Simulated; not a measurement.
**BaMg2As2: biaxial against axial strain**

This session takes BaMg2As2 and sets out to map the energy over biaxial and axial strain.

Computed with an electronic-structure code (DFT LDA, scalar-relativistic, plane waves, PAW, unless a step's input says otherwise).

## 1. The system as given

Symmetry: P-3m1, No. 164, trigonal system. The conventional cell has a = 4.493 Å, b = 4.493 Å, c = 7.770 Å, α = 90.00°, β = 90.00°, γ = 120.00°. Ba (site symmetry -3m) has 6 As at 3.36 Å as nearest neighbours. Around Mg (site symmetry 3m) lie 4 As at 2.70 to 2.71 Å. As (site symmetry 3m) has 4 Mg at 2.70 to 2.71 Å and 3 Ba at 3.36 Å as nearest neighbours.

Coordinates:

```cif
data_structure
_symmetry_space_group_name_H-M 'P-3m1'
_symmetry_Int_Tables_number 164
_cell_length_a 4.4930
_cell_length_b 4.4930
_cell_length_c 7.7701
_cell_angle_alpha 90.000
_cell_angle_beta 90.000
_cell_angle_gamma 120.000
_cell_volume 135.84
loop_
_atom_site_label
_atom_site_type_symbol
_atom_site_symmetry_multiplicity
_atom_site_Wyckoff_symbol
_atom_site_fract_x
_atom_site_fract_y
_atom_site_fract_z
_atom_site_occupancy
Ba1 Ba 1 a 0.00000 0.00000 0.00000 1
Mg1 Mg 2 d 0.66667 0.33333 0.37726 1
As1 As 2 d 0.66667 0.33333 0.72476 1
```

Source of the structure: the Materials Project (structure only).

## 2. Quick check of gap, pressure and forces

Input file input.yaml:

```yaml
crystal:
  lattice:
    - [4.4929835553, 0.0, 0.0]
    - [-2.2464917776, 3.8910378977, 0.0]
    - [0.0, 0.0, 7.77005598]
  atoms:
    - { symbol: Ba, position: [0.0, 0.0, 0.0] }
    - { symbol: Mg, position: [0.66666667, 0.33333333, 0.3772635] }
    - { symbol: Mg, position: [0.33333333, 0.66666667, 0.6227365] }
    - { symbol: As, position: [0.66666667, 0.33333333, 0.72476472] }
    - { symbol: As, position: [0.33333333, 0.66666667, 0.27523528] }
basis:
  ecutwfc: 420
kpoints:
  mp_grid: { grid: [6, 6, 4] }
hamiltonian:
  xc: lda
scf:
  occupations: { method: gaussian, width: 0.1 }
output:
  forces: true
  stress: true
  eigenvalues: true
```

The program printed, cut to the lines that bear on the results:

```text
Warning: RAYON_NUM_THREADS=1 ignored (pool sized by the plan → 1); use --threads N
[...]
Pseudopotentials: kind: paw
Pseudopotential: Ba, paw, valence charge 10, recommended cutoff 420 eV (normal), Ba.paw
Pseudopotential: Mg, paw, valence charge 10, recommended cutoff 420 eV (normal), Mg.paw
Pseudopotential: As, paw, valence charge 15, recommended cutoff 420 eV (normal), As.paw
Functional definition: SPW92
[...]
Crystal: 5 atoms, lattice volume = 135.839 Å³
Basis set: ecut = 420 eV, 2635 PW (Γ)
Bands: 36, of which v1, the nominal top of the filled ones, is band 30 counted from 1 (29 counted from 0)
Symmetry: 12 space group operations
Space group: P-3m1 (ITA 164), of the structure as read, at distance tolerance 5.1e-5 Å
k-points: 24 of 144
[...]
SCF iter   1: F=—  HF=-19135.007263 eV  |F-HF|=—  |Δ(HF+E_count)|=         —  Δρ=5.15e-3  dr2=1.67e-2  ethr=1.77e-3  ⟨swp⟩=7.5  Hψ=3831  notcnv=0
[...]
SCF iter   7: F=-19134.997199 eV  HF=-19134.997199 eV  |F-HF|=5.93e-9  |Δ(HF+E_count)|=   2.89e-7  Δρ=5.71e-6  dr2=7.66e-8  ethr=1.67e-10  ⟨swp⟩=6.2  Hψ=4570  notcnv=0
[...]
SCF converged after 7 iterations
Free energy (F): -19134.997199 eV
[...]
E sigma→0 (E₀):  -19134.997199 eV
Fermi energy:    7.265012 eV
[...]
--- Forces (eV/Å), atoms counted from 1 ---
  atom   1  Ba     0.00000000     0.00000000     0.00000000
  atom   2  Mg     0.00000000     0.00000000    -0.02561263
  atom   3  Mg    -0.00000000    -0.00000000     0.02561263
  atom   4  As     0.00000000     0.00000000     0.15154292
  atom   5  As    -0.00000000    -0.00000000    -0.15154292
[...]
--- Stress (GPa, compression-positive) ---
       -2.619341       0.000000       0.000000
        0.000000      -2.619341       0.000000
        0.000000       0.000000      -2.897209
  P = ⅓ Tr σ = -2.7120 GPa (-27.120 kbar)
--- Band table (eV; the first three rows and the last of 24) ---
[...]
```

Wall time 8.2 s (1 thread of an Arm CPU, shared host); peak memory 0.41 GiB.

No relaxation comes first: the listed cell is the starting point.

## 3. Zero of the scan

Input file input.yaml:

```yaml
crystal:
  lattice:
    - [4.4929835553, 0.0, 0.0]
    - [-2.2464917776, 3.8910378977, 0.0]
    - [0.0, 0.0, 7.77005598]
  atoms:
    - { symbol: Ba, position: [0.0, 0.0, 0.0] }
    - { symbol: Mg, position: [0.6666666667, 0.3333333333, 0.3772635] }
    - { symbol: Mg, position: [0.3333333333, 0.6666666667, 0.6227365] }
    - { symbol: As, position: [0.6666666667, 0.3333333333, 0.72476472] }
    - { symbol: As, position: [0.3333333333, 0.6666666667, 0.27523528] }
basis:
  ecutwfc: 420
kpoints:
  mp_grid: { grid: [9, 9, 4] }
hamiltonian:
  xc: lda
scf:
  occupations: { method: gaussian, width: 0.05 }
output:
  forces: true
  stress: true
  eigenvalues: true
```

The program printed, cut to the lines that bear on the results:

```text
Warning: RAYON_NUM_THREADS=1 ignored (pool sized by the plan → 1); use --threads N
[...]
[... 5 set-up lines as earlier in the session ...]
[...]
Crystal: 5 atoms, lattice volume = 135.839 Å³
Basis set: ecut = 420 eV, 2635 PW (Γ)
Bands: 36, of which v1, the nominal top of the filled ones, is band 30 counted from 1 (29 counted from 0)
[... 2 set-up lines as earlier in the session ...]
k-points: 43 of 324
[...]
SCF iter   1: F=—  HF=-19135.012791 eV  |F-HF|=—  |Δ(HF+E_count)|=         —  Δρ=5.17e-3  dr2=1.72e-2  ethr=1.77e-3  ⟨swp⟩=8.1  Hψ=7081  notcnv=0
[...]
SCF iter   7: F=-19135.002722 eV  HF=-19135.002722 eV  |F-HF|=7.83e-8  |Δ(HF+E_count)|=   8.68e-8  Δρ=4.72e-6  dr2=5.95e-8  ethr=1.67e-10  ⟨swp⟩=7.8  Hψ=7620  notcnv=0
[...]
SCF converged after 7 iterations
Free energy (F): -19135.002722 eV
[...]
E sigma→0 (E₀):  -19135.002722 eV
Fermi energy:    7.281166 eV
[...]
--- Forces (eV/Å), atoms counted from 1 ---
  atom   1  Ba     0.00000000     0.00000000     0.00000000
  atom   2  Mg     0.00000000     0.00000000    -0.02649289
  atom   3  Mg     0.00000000    -0.00000000     0.02649289
  atom   4  As     0.00000000     0.00000000     0.15369569
  atom   5  As    -0.00000000    -0.00000000    -0.15369569
[...]
--- Stress (GPa, compression-positive) ---
       -2.635049       0.000000       0.000000
        0.000000      -2.635049       0.000000
        0.000000       0.000000      -2.882115
  P = ⅓ Tr σ = -2.7174 GPa (-27.174 kbar)
--- Band table (eV; the first three rows and the last of 43) ---
[...]
```

It took 14 s on 1 thread of an Arm CPU, shared host; peak memory 0.45 GiB.

Reference values: F = -19135.0027 eV; pressure -2.72 GPa; largest force 0.154 eV/Å; gap on the mesh 1.05 eV.

## 4. The scan: biaxial against axial strain

The cell is strained by p along both x and y and by q along z, with fractional coordinates fixed.

## 5. p = -0.030, q = -0.030

input.yaml, as its differences from that of step 3:

```diff
@@ -2,5 +2,5 @@
   lattice:
-    - [4.4929835553, 0.0, 0.0]
-    - [-2.2464917776, 3.8910378977, 0.0]
-    - [0.0, 0.0, 7.77005598]
+    - [4.3581940487, 0.0, 0.0]
+    - [-2.1790970243, 3.7743067608, 0.0]
+    - [0.0, 0.0, 7.5369543006]
   atoms:
```

The program printed, cut to the lines that bear on the results:

```text
Warning: RAYON_NUM_THREADS=1 ignored (pool sized by the plan → 1); use --threads N
[...]
[... 5 set-up lines as earlier in the session ...]
[...]
Crystal: 5 atoms, lattice volume = 123.977 Å³
Basis set: ecut = 420 eV, 2431 PW (Γ)
Bands: 36, of which v1, the nominal top of the filled ones, is band 30 counted from 1 (29 counted from 0)
[... 1 set-up line as earlier in the session ...]
Space group: P-3m1 (ITA 164), of the structure as read, at distance tolerance 5.0e-5 Å
k-points: 43 of 324
[...]
SCF iter   1: F=—  HF=-19135.056211 eV  |F-HF|=—  |Δ(HF+E_count)|=         —  Δρ=5.37e-3  dr2=1.50e-2  ethr=1.77e-3  ⟨swp⟩=8.0  Hψ=7095  notcnv=0  defer=1
[...]
SCF iter   7: F=-19135.045971 eV  HF=-19135.045971 eV  |F-HF|=2.56e-8  |Δ(HF+E_count)|=   1.19e-7  Δρ=4.18e-6  dr2=3.70e-8  ethr=1.67e-10  ⟨swp⟩=7.6  Hψ=7371  notcnv=0
[...]
SCF converged after 7 iterations
Free energy (F): -19135.045971 eV
[...]
E sigma→0 (E₀):  -19135.045971 eV
Fermi energy:    8.194478 eV
[...]
--- Forces (eV/Å), atoms counted from 1 ---
  atom   1  Ba     0.00000000     0.00000000     0.00000000
  atom   2  Mg     0.00000000    -0.00000000    -0.09189023
  atom   3  Mg    -0.00000000     0.00000000     0.09189023
  atom   4  As     0.00000000     0.00000000     0.36034259
  atom   5  As    -0.00000000    -0.00000000    -0.36034259
[...]
--- Stress (GPa, compression-positive) ---
        1.864459       0.000000       0.000000
        0.000000       1.864459       0.000000
        0.000000       0.000000       2.030622
  P = ⅓ Tr σ = 1.9198 GPa (19.198 kbar)
--- Band table (eV; the first three rows and the last of 43) ---
[...]
```

Wall time 14 s (1 thread of an Arm CPU, shared host); peak memory 0.44 GiB.

## 6. Point p = -0.030, q = 0.000

input.yaml, as its differences from that of step 5:

```diff
@@ -4,3 +4,3 @@
     - [-2.1790970243, 3.7743067608, 0.0]
-    - [0.0, 0.0, 7.5369543006]
+    - [0.0, 0.0, 7.77005598]
   atoms:
```

The program printed, cut to the lines that bear on the results:

```text
[...]
SCF converged after 7 iterations
Free energy (F): -19135.049817 eV
[...]
E sigma→0 (E₀):  -19135.049817 eV
Fermi energy:    7.925080 eV
[...]
--- Forces (eV/Å), atoms counted from 1 ---
  atom   1  Ba     0.00000000    -0.00000000     0.00000000
  atom   2  Mg     0.00000000    -0.00000000     0.01564414
  atom   3  Mg    -0.00000000     0.00000000    -0.01564414
  atom   4  As    -0.00000000    -0.00000000     0.18212088
  atom   5  As    -0.00000000     0.00000000    -0.18212088
[...]
--- Stress (GPa, compression-positive) ---
        0.959507       0.000000      -0.000000
        0.000000       0.959507      -0.000000
       -0.000000      -0.000000      -1.588543
  P = ⅓ Tr σ = 0.1102 GPa (1.102 kbar)
--- Band table (eV; the first three rows and the last of 43) ---
[...]
```

It took 15 s on 1 thread of an Arm CPU, shared host; peak memory 0.44 GiB.

## 7. Point p = -0.030, q = 0.030

input.yaml, as its differences from that of step 6:

```diff
@@ -4,3 +4,3 @@
     - [-2.1790970243, 3.7743067608, 0.0]
-    - [0.0, 0.0, 7.77005598]
+    - [0.0, 0.0, 8.0031576594]
   atoms:
```

The program printed, cut to the lines that bear on the results:

```text
Warning: RAYON_NUM_THREADS=1 ignored (pool sized by the plan → 1); use --threads N
[...]
[... 5 set-up lines as earlier in the session ...]
[...]
Crystal: 5 atoms, lattice volume = 131.645 Å³
Basis set: ecut = 420 eV, 2601 PW (Γ)
Bands: 36, of which v1, the nominal top of the filled ones, is band 30 counted from 1 (29 counted from 0)
[... 2 set-up lines as earlier in the session ...]
k-points: 43 of 324
[...]
SCF iter   1: F=—  HF=-19134.984690 eV  |F-HF|=—  |Δ(HF+E_count)|=         —  Δρ=5.25e-3  dr2=1.62e-2  ethr=1.77e-3  ⟨swp⟩=8.4  Hψ=7323  notcnv=0
[...]
SCF iter   7: F=-19134.975138 eV  HF=-19134.975138 eV  |F-HF|=1.46e-9  |Δ(HF+E_count)|=   3.77e-7  Δρ=6.57e-6  dr2=8.50e-8  ethr=1.67e-10  ⟨swp⟩=5.9  Hψ=8095  notcnv=0
[...]
SCF converged after 7 iterations
Free energy (F): -19134.975138 eV
[...]
E sigma→0 (E₀):  -19134.975138 eV
Fermi energy:    7.669469 eV
[...]
--- Forces (eV/Å), atoms counted from 1 ---
  atom   1  Ba    -0.00000000    -0.00000000     0.00000000
  atom   2  Mg     0.00000000    -0.00000000     0.05187260
  atom   3  Mg    -0.00000000     0.00000000    -0.05187260
  atom   4  As     0.00000000    -0.00000000     0.06630263
  atom   5  As    -0.00000000     0.00000000    -0.06630263
[...]
--- Stress (GPa, compression-positive) ---
        0.230673       0.000000       0.000000
       -0.000000       0.230673      -0.000000
        0.000000      -0.000000      -4.554087
  P = ⅓ Tr σ = -1.3642 GPa (-13.642 kbar)
--- Band table (eV; the first three rows and the last of 43) ---
[...]
```

Wall time 16 s (1 thread of an Arm CPU, shared host); peak memory 0.45 GiB.

## 8. p = 0.000, q = -0.030

input.yaml, as its differences from that of step 7:

```diff
@@ -2,5 +2,5 @@
   lattice:
-    - [4.3581940487, 0.0, 0.0]
-    - [-2.1790970243, 3.7743067608, 0.0]
-    - [0.0, 0.0, 8.0031576594]
+    - [4.4929835553, 0.0, 0.0]
+    - [-2.2464917776, 3.8910378977, 0.0]
+    - [0.0, 0.0, 7.5369543006]
   atoms:
```

The program printed, cut to the lines that bear on the results:

```text
Warning: RAYON_NUM_THREADS=1 ignored (pool sized by the plan → 1); use --threads N
[...]
[... 5 set-up lines as earlier in the session ...]
[...]
Crystal: 5 atoms, lattice volume = 131.764 Å³
Basis set: ecut = 420 eV, 2575 PW (Γ)
Bands: 36, of which v1, the nominal top of the filled ones, is band 30 counted from 1 (29 counted from 0)
[... 2 set-up lines as earlier in the session ...]
k-points: 43 of 324
[...]
SCF iter   1: F=—  HF=-19135.047371 eV  |F-HF|=—  |Δ(HF+E_count)|=         —  Δρ=5.23e-3  dr2=1.64e-2  ethr=1.77e-3  ⟨swp⟩=7.9  Hψ=7007  notcnv=0
[...]
SCF iter   7: F=-19135.037203 eV  HF=-19135.037203 eV  |F-HF|=2.73e-8  |Δ(HF+E_count)|=   1.81e-7  Δρ=4.63e-6  dr2=5.00e-8  ethr=1.67e-10  ⟨swp⟩=7.8  Hψ=7702  notcnv=0
[...]
SCF converged after 7 iterations
Free energy (F): -19135.037203 eV
[...]
E sigma→0 (E₀):  -19135.037203 eV
Fermi energy:    7.545632 eV
[...]
--- Forces (eV/Å), atoms counted from 1 ---
  atom   1  Ba     0.00000000     0.00000000     0.00000000
  atom   2  Mg    -0.00000000    -0.00000000    -0.14378820
  atom   3  Mg     0.00000000     0.00000000     0.14378820
  atom   4  As     0.00000000    -0.00000000     0.35250703
  atom   5  As     0.00000000     0.00000000    -0.35250703
[...]
--- Stress (GPa, compression-positive) ---
       -2.006201      -0.000000       0.000000
       -0.000000      -2.006201      -0.000000
       -0.000000      -0.000000       0.280343
  P = ⅓ Tr σ = -1.2440 GPa (-12.440 kbar)
--- Band table (eV; the first three rows and the last of 43) ---
[...]
```

It took 14 s on 1 thread of an Arm CPU, shared host; peak memory 0.45 GiB.

## 9. Point p = 0.000, q = 0.030

input.yaml, as its differences from that of step 8:

```diff
@@ -4,3 +4,3 @@
     - [-2.2464917776, 3.8910378977, 0.0]
-    - [0.0, 0.0, 7.5369543006]
+    - [0.0, 0.0, 8.0031576594]
   atoms:
```

The program printed, cut to the lines that bear on the results:

```text
[...]
SCF converged after 7 iterations
Free energy (F): -19134.895598 eV
[...]
E sigma→0 (E₀):  -19134.895598 eV
Fermi energy:    7.025654 eV
[...]
--- Forces (eV/Å), atoms counted from 1 ---
  atom   1  Ba     0.00000000     0.00000000     0.00000000
  atom   2  Mg    -0.00000000    -0.00000000     0.01856986
  atom   3  Mg     0.00000000     0.00000000    -0.01856986
  atom   4  As    -0.00000000    -0.00000000     0.01937970
  atom   5  As     0.00000000     0.00000000    -0.01937970
[...]
--- Stress (GPa, compression-positive) ---
       -3.121842       0.000000       0.000000
        0.000000      -3.121842      -0.000000
        0.000000      -0.000000      -5.452180
  P = ⅓ Tr σ = -3.8986 GPa (-38.986 kbar)
--- Band table (eV; the first three rows and the last of 43) ---
[...]
```

Run time: 15 s. Hardware: 1 thread of an Arm CPU, shared host; peak memory 0.45 GiB.

## 10. At p = 0.030, q = -0.030

input.yaml, as its differences from that of step 9:

```diff
@@ -2,5 +2,5 @@
   lattice:
-    - [4.4929835553, 0.0, 0.0]
-    - [-2.2464917776, 3.8910378977, 0.0]
-    - [0.0, 0.0, 8.0031576594]
+    - [4.627773062, 0.0, 0.0]
+    - [-2.313886531, 4.0077690346, 0.0]
+    - [0.0, 0.0, 7.5369543006]
   atoms:
```

The program printed, cut to the lines that bear on the results:

```text
[...]
SCF converged after 7 iterations
Free energy (F): -19134.862154 eV
[...]
E sigma→0 (E₀):  -19134.862154 eV
Fermi energy:    6.950779 eV
[...]
--- Forces (eV/Å), atoms counted from 1 ---
  atom   1  Ba     0.00000000     0.00000000     0.00000000
  atom   2  Mg    -0.00000000    -0.00000000    -0.15473666
  atom   3  Mg    -0.00000000     0.00000000     0.15473666
  atom   4  As     0.00000000    -0.00000000     0.34676058
  atom   5  As    -0.00000000     0.00000000    -0.34676058
[...]
--- Stress (GPa, compression-positive) ---
       -4.813449      -0.000000       0.000000
       -0.000000      -4.813449      -0.000000
        0.000000      -0.000000      -1.034716
  P = ⅓ Tr σ = -3.5539 GPa (-35.539 kbar)
--- Band table (eV; the first three rows and the last of 43) ---
[...]
```

Wall time 15 s (1 thread of an Arm CPU, shared host); peak memory 0.46 GiB.

## 11. Point p = 0.030, q = 0.000

input.yaml, as its differences from that of step 10:

```diff
@@ -4,3 +4,3 @@
     - [-2.313886531, 4.0077690346, 0.0]
-    - [0.0, 0.0, 7.5369543006]
+    - [0.0, 0.0, 7.77005598]
   atoms:
```

The program printed, cut to the lines that bear on the results:

```text
[...]
SCF converged after 7 iterations
Free energy (F): -19134.795391 eV
[...]
E sigma→0 (E₀):  -19134.795391 eV
Fermi energy:    6.675677 eV
[...]
--- Forces (eV/Å), atoms counted from 1 ---
  atom   1  Ba     0.00000000    -0.00000000     0.00000000
  atom   2  Mg     0.00000000     0.00000000    -0.02794924
  atom   3  Mg    -0.00000000    -0.00000000     0.02794924
  atom   4  As     0.00000000     0.00000000     0.13374047
  atom   5  As    -0.00000000    -0.00000000    -0.13374047
[...]
--- Stress (GPa, compression-positive) ---
       -5.236869       0.000000      -0.000000
        0.000000      -5.236869       0.000000
       -0.000000       0.000000      -3.813699
  P = ⅓ Tr σ = -4.7625 GPa (-47.625 kbar)
--- Band table (eV; the first three rows and the last of 43) ---
[...]
```

Run time: 15 s. Hardware: 1 thread of an Arm CPU, shared host; peak memory 0.46 GiB.

## 12. Point p = 0.030, q = 0.030

input.yaml, as its differences from that of step 11:

```diff
@@ -4,3 +4,3 @@
     - [-2.313886531, 4.0077690346, 0.0]
-    - [0.0, 0.0, 7.77005598]
+    - [0.0, 0.0, 8.0031576594]
   atoms:
```

The program printed, cut to the lines that bear on the results:

```text
Warning: RAYON_NUM_THREADS=1 ignored (pool sized by the plan → 1); use --threads N
[...]
[... 5 set-up lines as earlier in the session ...]
[...]
Crystal: 5 atoms, lattice volume = 148.435 Å³
Basis set: ecut = 420 eV, 2901 PW (Γ)
Bands: 36, of which v1, the nominal top of the filled ones, is band 30 counted from 1 (29 counted from 0)
[... 1 set-up line as earlier in the session ...]
Space group: P-3m1 (ITA 164), of the structure as read, at distance tolerance 5.3e-5 Å
k-points: 43 of 324
[...]
SCF iter   1: F=—  HF=-19134.670874 eV  |F-HF|=—  |Δ(HF+E_count)|=         —  Δρ=4.91e-3  dr2=1.76e-2  ethr=1.77e-3  ⟨swp⟩=8.1  Hψ=7031  notcnv=0
[...]
SCF iter   7: F=-19134.661180 eV  HF=-19134.661180 eV  |F-HF|=4.91e-8  |Δ(HF+E_count)|=   2.39e-7  Δρ=5.31e-6  dr2=8.82e-8  ethr=1.67e-10  ⟨swp⟩=8.1  Hψ=7774  notcnv=0
[...]
SCF converged after 7 iterations
Free energy (F): -19134.661180 eV
[...]
E sigma→0 (E₀):  -19134.661180 eV
Fermi energy:    6.352307 eV
[...]
--- Forces (eV/Å), atoms counted from 1 ---
  atom   1  Ba    -0.00000000    -0.00000000     0.00000000
  atom   2  Mg     0.00000000     0.00000000     0.02571162
  atom   3  Mg    -0.00000000    -0.00000000    -0.02571162
  atom   4  As    -0.00000000     0.00000000    -0.01326284
  atom   5  As    -0.00000000    -0.00000000     0.01326284
[...]
--- Stress (GPa, compression-positive) ---
       -5.544832       0.000000      -0.000000
       -0.000000      -5.544832      -0.000000
       -0.000000       0.000000      -6.052657
  P = ⅓ Tr σ = -5.7141 GPa (-57.141 kbar)
--- Band table (eV; the first three rows and the last of 43) ---
[...]
```

Run time: 17 s. Hardware: 1 thread of an Arm CPU, shared host; peak memory 0.47 GiB.

## 13. The scan collected

Energy above the undisturbed cell in meV/atom; points alike by symmetry are filled in, and a dash was not computed:

| p \ q | -0.030 | -0.015 | 0.000 | 0.015 | 0.030 |
| --- | --- | --- | --- | --- | --- |
| -0.030 | -8.6 | – | -9.4 | – | 5.5 |
| -0.015 | – | – | – | – | – |
| 0.000 | -6.9 | – | 0.0 | – | 21.4 |
| 0.015 | – | – | – | – | – |
| 0.030 | 28.1 | – | 41.5 | – | 68.3 |

Pressure in GPa:

| p \ q | -0.030 | -0.015 | 0.000 | 0.015 | 0.030 |
| --- | --- | --- | --- | --- | --- |
| -0.030 | 1.9 | – | 0.1 | – | -1.4 |
| -0.015 | – | – | – | – | – |
| 0.000 | -1.2 | – | -2.7 | – | -3.9 |
| 0.015 | – | – | – | – | – |
| 0.030 | -3.6 | – | -4.8 | – | -5.7 |

Gap on the mesh in eV:

| p \ q | -0.030 | -0.015 | 0.000 | 0.015 | 0.030 |
| --- | --- | --- | --- | --- | --- |
| -0.030 | 0.96 | – | 0.96 | – | 0.95 |
| -0.015 | – | – | – | – | – |
| 0.000 | 1.01 | – | 1.05 | – | 1.01 |
| 0.015 | – | – | – | – | – |
| 0.030 | 1.01 | – | 1.07 | – | 0.89 |

## 14. What came out

```
                         quantity                                     value
                    highest point  68.3 meV/atom at (p, q) = (0.030, 0.030)
lowest point away from the origin          -9.4 meV/atom at (-0.030, 0.000)
```

In words: Of the points run, the lowest is (-0.030, 0.000), 9.4 meV/atom below the undisturbed cell, which was taken as given and not relaxed at this level. At |p| = |q| = 0.030, points where p and q have the same sign cost 29.8 meV/atom on average, those of opposite sign 16.8: stretching in the plane is cheaper with a contraction along z. The gap on the mesh runs from 0.89 to 1.07 eV over the map.
